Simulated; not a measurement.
**C₂H₄BrGaO: a spread of methods and bases**

Aim: run C₂H₄BrGaO under a spread of inputs, and see what each costs and gives.

Program: an electronic-structure code, Gaussian basis. Level of theory: the settings change from run to run. These are calculated values, not measurements.

## Step 1: The relaxed structure

The structure was relaxed beforehand with PBE0-D4 in a triple-zeta def2 set.

9 atoms, charge 0, spin multiplicity 1.

Atoms are counted from 1 here; the program's logs count them from 0.

Bond lengths: O1–C2 1.331 Å, O1–H6 0.966 Å, C2–Br3 1.902 Å, C2–C4 1.342 Å, C4–H7 1.079 Å, C4–H8 1.084 Å, Ga5–H9 1.691 Å. Angles: C2–O1–H6 109.2°, O1–C2–Br3 116.4°, O1–C2–C4 123.6°, Br3–C2–C4 119.6°, C2–C4–H7 121.4°, C2–C4–H8 118.5°, H7–C4–H8 119.0°.

## Step 2: PBE-QIDH/cc-pVDZ

Options: coordinates scaled by 1.12, finite nuclei.

in.yaml reads:

```yaml
crystal:
  periodic: [false, false, false]
  atoms:
    - {symbol: O, position_ang: [-0.012275, -1.522540, 1.005362]}
    - {symbol: C, position_ang: [0.583637, -0.374768, 0.264907]}
    - {symbol: Br, position_ang: [1.775092, 0.973020, 1.405969]}
    - {symbol: C, position_ang: [0.506091, -0.217243, -1.227757]}
    - {symbol: Ga, position_ang: [-1.599237, 1.721435, -0.718829]}
    - {symbol: H, position_ang: [-0.484386, -1.157854, 1.907871]}
    - {symbol: H, position_ang: [1.222075, 0.557793, -1.816582]}
    - {symbol: H, position_ang: [-0.128274, -1.033208, -1.865231]}
    - {symbol: H, position_ang: [-1.763715, 1.001284, 1.025138]}
basis:
  gaussian: {orbitals: cc-pVDZ, nuclear_model: gaussian}
hamiltonian: {xc: {name: PBE-QIDH}}
output: {forces: true}
```

The run is started by

```
$ dft run in.yaml --threads 4 --pin off --events-out ev --progress --plain --max-ram 10444MiB
```

What it wrote:

```text
Functional definition: PBE-QIDH
  name "PBE-QIDH"
  cite "Brémond, Sancho-García, Pérez-Jiménez & Adamo, J. Chem. Phys. 141, 031101 (2014) doi:10.1063/1.4890314"
  cite "Perdew, Burke & Ernzerhof, Phys. Rev. Lett. 77, 3865 (1996) doi:10.1103/PhysRevLett.77.3865"
  parameter a = 3^(-1/3)
  parameter c = 1/3
  exchange = (1 - a)*pbe_x + a*exact_x
  correlation = (1 - c)*pbe_c + c*(mp2_os + mp2_ss)
1206 factors; integrals over basis functions are off by at most 1.0e-3 eV
mean field evaluation 1: about -126552.3904 eV, gradient 3.3e1 eV
mean field evaluation 2: about -126552.4389 eV, gradient 3.3e1 eV
mean field evaluation 4: about -126555.0744 eV, gradient 3.8e0 eV
mean field evaluation 8: about -126555.1344 eV, gradient 5.6e-1 eV
mean field evaluation 16: about -126555.1361 eV, gradient 5.2e-4 eV
mean field -126555.13609085 eV, -4650.8154691864 hartree, gradient 6.8e-6 eV, S^2 0.000000; 0 other end points of the search recorded, 0 dependent functions left out; unrestricted orbitals would lower it
21 core orbitals not correlated: weight in the atoms' cores, before any rotation towards them, 1.000 or more for the frozen orbitals, at most 0.000 for the correlated occupied ones
reference -126555.13610229 eV, -4650.8154696068 hartree; 24, 24 occupied and 71, 71 virtual orbitals, 1206 factors
second order -21.74620912 eV of doubles, -0.00000000 eV of singles
the calculation of the forces begins
Total energy: -126562.38483866 eV, -4651.0818557551 hartree
Atom 0 at    -0.012275    -1.522540     1.005362 Å, force     0.352287     4.791204     0.643808 eV/Å
Atom 1 at     0.583637    -0.374768     0.264907 Å, force    -1.002526    -1.174451    -2.094045 eV/Å
Atom 2 at     1.775092     0.973020     1.405969 Å, force    -1.729040    -1.936316    -1.661482 eV/Å
Atom 3 at     0.506091    -0.217243    -1.227757 Å, force     0.431365    -0.647715     2.912565 eV/Å
Atom 4 at    -1.599237     1.721435    -0.718829 Å, force     0.135826    -0.768411     1.314509 eV/Å
Atom 5 at    -0.484386    -1.157854     1.907871 Å, force     1.883601    -0.828858    -3.596667 eV/Å
Atom 6 at     1.222075     0.557793    -1.816582 Å, force    -1.887631    -2.043856     1.823197 eV/Å
Atom 7 at    -0.128274    -1.033208    -1.865231 Å, force     1.659481     2.129419     1.905507 eV/Å
Atom 8 at    -1.763715     1.001284     1.025138 Å, force     0.156638     0.478984    -1.247391 eV/Å
Dipole moment:    -0.040044    -0.034755    -0.161881 e Å
```

Wall time 5 s (4 threads of Intel Xeon Platinum 8488C, shared host); peak memory 0.36 GiB.

Largest force 4.847 eV/Å, dipole 0.82 D.

## Step 3: LC-wPBE/def2-TZVPP

in.yaml reads:

```yaml
crystal:
  periodic: [false, false, false]
  atoms:
    - {symbol: O, position_ang: [-0.010959, -1.359411, 0.897645]}
    - {symbol: C, position_ang: [0.521104, -0.334615, 0.236524]}
    - {symbol: Br, position_ang: [1.584904, 0.868768, 1.255329]}
    - {symbol: C, position_ang: [0.451867, -0.193967, -1.096211]}
    - {symbol: Ga, position_ang: [-1.427890, 1.536995, -0.641812]}
    - {symbol: H, position_ang: [-0.432488, -1.033798, 1.703456]}
    - {symbol: H, position_ang: [1.091138, 0.498029, -1.621948]}
    - {symbol: H, position_ang: [-0.114530, -0.922507, -1.665385]}
    - {symbol: H, position_ang: [-1.574745, 0.894003, 0.915302]}
basis:
  gaussian: {orbitals: def2-TZVPP}
hamiltonian: {xc: {name: LC-wPBE}}
```

The command is unchanged.

What it wrote:

```text
Functional definition: LC-wPBE
  name "LC-wPBE"
  cite "Vydrov & Scuseria, J. Chem. Phys. 125, 234109 (2006) doi:10.1063/1.2409292"
  cite "Heyd & Scuseria, J. Chem. Phys. 120, 7274 (2004) doi:10.1063/1.1668634"
  cite "Ernzerhof & Perdew, J. Chem. Phys. 109, 3313 (1998) doi:10.1063/1.476928"
  cite "Perdew, Burke & Ernzerhof, Phys. Rev. Lett. 77, 3865 (1996) doi:10.1103/PhysRevLett.77.3865"
  parent pbe
  parameter omega = 0.4/bohr
  exchange = pbe_x_sr(omega) + exact_x_lr(omega)
  correlation = pbe_c
1491 factors; their error is unknown
422 factors; integrals over basis functions are off by at most 3.3e-5 eV
mean field evaluation 1: about -126586.5440 eV, gradient 5.1e1 eV
mean field evaluation 2: about -126587.5633 eV, gradient 5.0e1 eV
mean field evaluation 4: about -126591.1709 eV, gradient 2.4e0 eV
mean field evaluation 8: about -126591.1931 eV, gradient 1.1e-1 eV
mean field evaluation 16: about -126591.1453 eV, gradient 6.2e-4 eV
mean field -126591.14534424 eV, -4652.1387848405 hartree, gradient 4.0e-5 eV, S^2 0.000000; 0 other end points of the search recorded, 0 dependent functions left out
reference -126591.14534424 eV, -4652.1387848408 hartree; 45, 45 occupied and 200, 200 virtual orbitals, 1491 factors
Total energy: -126591.14534424 eV, -4652.1387848408 hartree
```

Run time: 2.9 s. Hardware: 4 threads of Intel Xeon Platinum 8488C, shared host; peak memory 0.56 GiB.

## Step 4: SPW92/cc-pVTZ

Set apart from the defaults: atoms shaken by 0.03 Å, density fitting with def2-universal-jkfit.

in.yaml reads:

```yaml
crystal:
  periodic: [false, false, false]
  atoms:
    - {symbol: O, position_ang: [0.014722, -1.313032, 0.852770]}
    - {symbol: C, position_ang: [0.554434, -0.328079, 0.215220]}
    - {symbol: Br, position_ang: [1.590317, 0.890468, 1.274015]}
    - {symbol: C, position_ang: [0.457018, -0.132854, -1.140101]}
    - {symbol: Ga, position_ang: [-1.441029, 1.549413, -0.625262]}
    - {symbol: H, position_ang: [-0.403440, -0.996437, 1.764058]}
    - {symbol: H, position_ang: [1.098879, 0.502795, -1.657690]}
    - {symbol: H, position_ang: [-0.114750, -0.930869, -1.696894]}
    - {symbol: H, position_ang: [-1.613210, 0.979258, 0.958059]}
basis:
  gaussian: {orbitals: cc-pVTZ, fitting: {mean_field: def2-universal-jkfit}}
hamiltonian: {xc: {name: SPW92}}
```

Launched as before.

What it wrote:

```text
Functional definition: SPW92
  name "SPW92"
  cite "Dirac, Proc. Camb. Phil. Soc. 26, 376 (1930) doi:10.1017/S0305004100016108"
  cite "Slater, Phys. Rev. 81, 385 (1951) doi:10.1103/PhysRev.81.385"
  cite "Perdew & Wang, Phys. Rev. B 45, 13244 (1992) doi:10.1103/PhysRevB.45.13244"
  exchange = slater_x
  correlation = pw_c
831 factors; integrals over basis functions are off by at most 1.2e0 eV
mean field evaluation 1: about -126384.9097 eV, gradient 8.2e1 eV
mean field evaluation 2: about -126293.8922 eV, gradient 1.8e2 eV
mean field evaluation 4: about -126396.9115 eV, gradient 3.0e1 eV
mean field evaluation 8: about -126399.1467 eV, gradient 5.6e-1 eV
mean field evaluation 16: about -126399.1494 eV, gradient 2.2e-4 eV
mean field -126399.14941701 eV, -4645.0830646543 hartree, gradient 6.7e-5 eV, S^2 0.000000; 0 other end points of the search recorded, 0 dependent functions left out
reference -126399.14945399 eV, -4645.0830660134 hartree; 45, 45 occupied and 187, 187 virtual orbitals, 831 factors
Total energy: -126399.14945399 eV, -4645.0830660134 hartree
```

Wall time 1.2 s (4 threads of Intel Xeon Platinum 8488C, shared host); peak memory 0.39 GiB.

## Step 5: revPBE/def2-mTZVPP

Set apart from the defaults: finite nuclei.

in.yaml reads:

```yaml
crystal:
  periodic: [false, false, false]
  atoms:
    - {symbol: O, position_ang: [-0.010959, -1.359411, 0.897645]}
    - {symbol: C, position_ang: [0.521104, -0.334615, 0.236524]}
    - {symbol: Br, position_ang: [1.584904, 0.868768, 1.255329]}
    - {symbol: C, position_ang: [0.451867, -0.193967, -1.096211]}
    - {symbol: Ga, position_ang: [-1.427890, 1.536995, -0.641812]}
    - {symbol: H, position_ang: [-0.432488, -1.033798, 1.703456]}
    - {symbol: H, position_ang: [1.091138, 0.498029, -1.621948]}
    - {symbol: H, position_ang: [-0.114530, -0.922507, -1.665385]}
    - {symbol: H, position_ang: [-1.574745, 0.894003, 0.915302]}
basis:
  gaussian: {orbitals: def2-mTZVPP, nuclear_model: gaussian}
hamiltonian: {xc: {name: revPBE}}
output: {forces: true}
```

Launched as before.

What it wrote:

```text
Functional definition: revPBE
  name "revPBE"
  cite "Zhang & Yang, Phys. Rev. Lett. 80, 890 (1998) doi:10.1103/PhysRevLett.80.890"
  cite "Perdew, Burke & Ernzerhof, Phys. Rev. Lett. 77, 3865 (1996) doi:10.1103/PhysRevLett.77.3865"
  parameter kappa = 1.245
  parameter beta = 0.06672455060314922
  exchange = pbe_x(kappa = kappa, mu = beta*pi^2/3)
  correlation = pbe_c(beta = beta)
1492 factors; their error is unknown
mean field evaluation 1: about -126584.8324 eV, gradient 8.2e1 eV
mean field evaluation 2: about -126442.0900 eV, gradient 2.1e2 eV
mean field evaluation 4: about -126597.1010 eV, gradient 2.7e1 eV
mean field evaluation 8: about -126598.8765 eV, gradient 4.9e-1 eV
mean field evaluation 16: about -126598.8362 eV, gradient 5.2e-4 eV
mean field -126598.83623506 eV, -4652.4214198651 hartree, gradient 1.4e-5 eV, S^2 0.000000; 0 other end points of the search recorded, 0 dependent functions left out
the calculation of the forces begins
reference -126598.83628182 eV, -4652.4214215836 hartree; 45, 45 occupied and 109, 109 virtual orbitals, 1492 factors
Total energy: -126598.83628182 eV, -4652.4214215836 hartree
Atom 0 at    -0.010959    -1.359411     0.897645 Å, force    -0.116452    -1.013780     0.027834 eV/Å
Atom 1 at     0.521104    -0.334615     0.236524 Å, force    -0.035389     0.151705     0.167215 eV/Å
Atom 2 at     1.584904     0.868768     1.255329 Å, force     0.556105     0.535066     0.476700 eV/Å
Atom 3 at     0.451867    -0.193967    -1.096211 Å, force    -0.146165     0.187397    -0.695744 eV/Å
Atom 4 at    -1.427890     1.536995    -0.641812 Å, force    -0.049999     0.071637    -0.135419 eV/Å
Atom 5 at    -0.432488    -1.033798     1.703456 Å, force    -0.246182     0.156156     0.465853 eV/Å
Atom 6 at     1.091138     0.498029    -1.621948 Å, force     0.205775     0.118780    -0.202469 eV/Å
Atom 7 at    -0.114530    -0.922507    -1.665385 Å, force    -0.121549    -0.188961    -0.190438 eV/Å
Atom 8 at    -1.574745     0.894003     0.915302 Å, force    -0.046142    -0.018000     0.086467 eV/Å
Dipole moment:     0.024807    -0.164342     0.073375 e Å
```

Run time: 1.2 s. Hardware: 4 threads of Intel Xeon Platinum 8488C, shared host.

Largest force 1.021 eV/Å, dipole 0.87 D.

## Step 6: r2SCAN50/def2-mTZVP

This run has unrestricted orbitals, D3(BJ) dispersion, relativity set to none.

Changes to in.yaml since step 5:

```diff
@@ -13,4 +13,4 @@
 basis:
-  gaussian: {orbitals: def2-mTZVPP, nuclear_model: gaussian}
-hamiltonian: {xc: {name: revPBE}}
-output: {forces: true}
+  gaussian: {orbitals: def2-mTZVP}
+magnetization: {spin_polarized: true, initial_magnetization: 0}
+hamiltonian: {xc: {name: r2SCAN50}, dispersion: d3bj, pseudopotentials: {relativity: none}}
```

Launched as before.

What it wrote:

```text
Warning: the engine holds no damping parameters fitted to this dispersion correction and functional, so the run takes those fitted to r2scan50 beside the three-body term, which d3bj leaves out (hamiltonian.dispersion, under Limitations)
Functional definition: r2SCAN50
  name "r2SCAN50"
  cite "Bursch, Neugebauer, Ehlert & Grimme, J. Chem. Phys. 156, 134105 (2022) doi:10.1063/5.0086040"
  cite "Furness, Kaplan, Ning, Perdew & Sun, J. Phys. Chem. Lett. 11, 8208 (2020) doi:10.1021/acs.jpclett.0c02405"
  cite "Furness, Kaplan, Ning, Perdew & Sun, J. Phys. Chem. Lett. 11, 9248 (2020) doi:10.1021/acs.jpclett.0c03077"
  parent r2scan
  parameter a = 0.5
  parameter k0 = 0.174
  parameter k1 = 0.065
  parameter a1 = 4.9479
  exchange = (1 - a)*r2scan_x(k0 = k0, k1 = k1, a1 = a1) + a*exact_x
  correlation = r2scan_c
1356 factors; integrals over basis functions are off by at most 1.1e-3 eV
mean field evaluation 1: about -126599.8669 eV, gradient 3.3e1 eV
mean field evaluation 2: about -126599.9745 eV, gradient 3.3e1 eV
mean field evaluation 4: about -126604.4085 eV, gradient 1.8e0 eV
mean field evaluation 8: about -126604.4618 eV, gradient 9.0e-2 eV
mean field evaluation 16: about -126604.4619 eV, gradient 1.1e-4 eV
mean field -126604.46188408 eV, -4652.6281586536 hartree, gradient 2.5e-5 eV, S^2 0.000000; 2 other end points of the search recorded, 0 dependent functions left out
reference -126604.46189186 eV, -4652.6281589396 hartree; 45, 45 occupied and 101, 101 virtual orbitals, 1356 factors
Total energy: -126604.56080413 eV, -4652.6317938983 hartree
```

Run time: 7 s. Hardware: 4 threads of Intel Xeon Platinum 8488C, shared host; peak memory 0.64 GiB.

⟨S²⟩ 0.000.

(Part 1 of 2 ends here.)
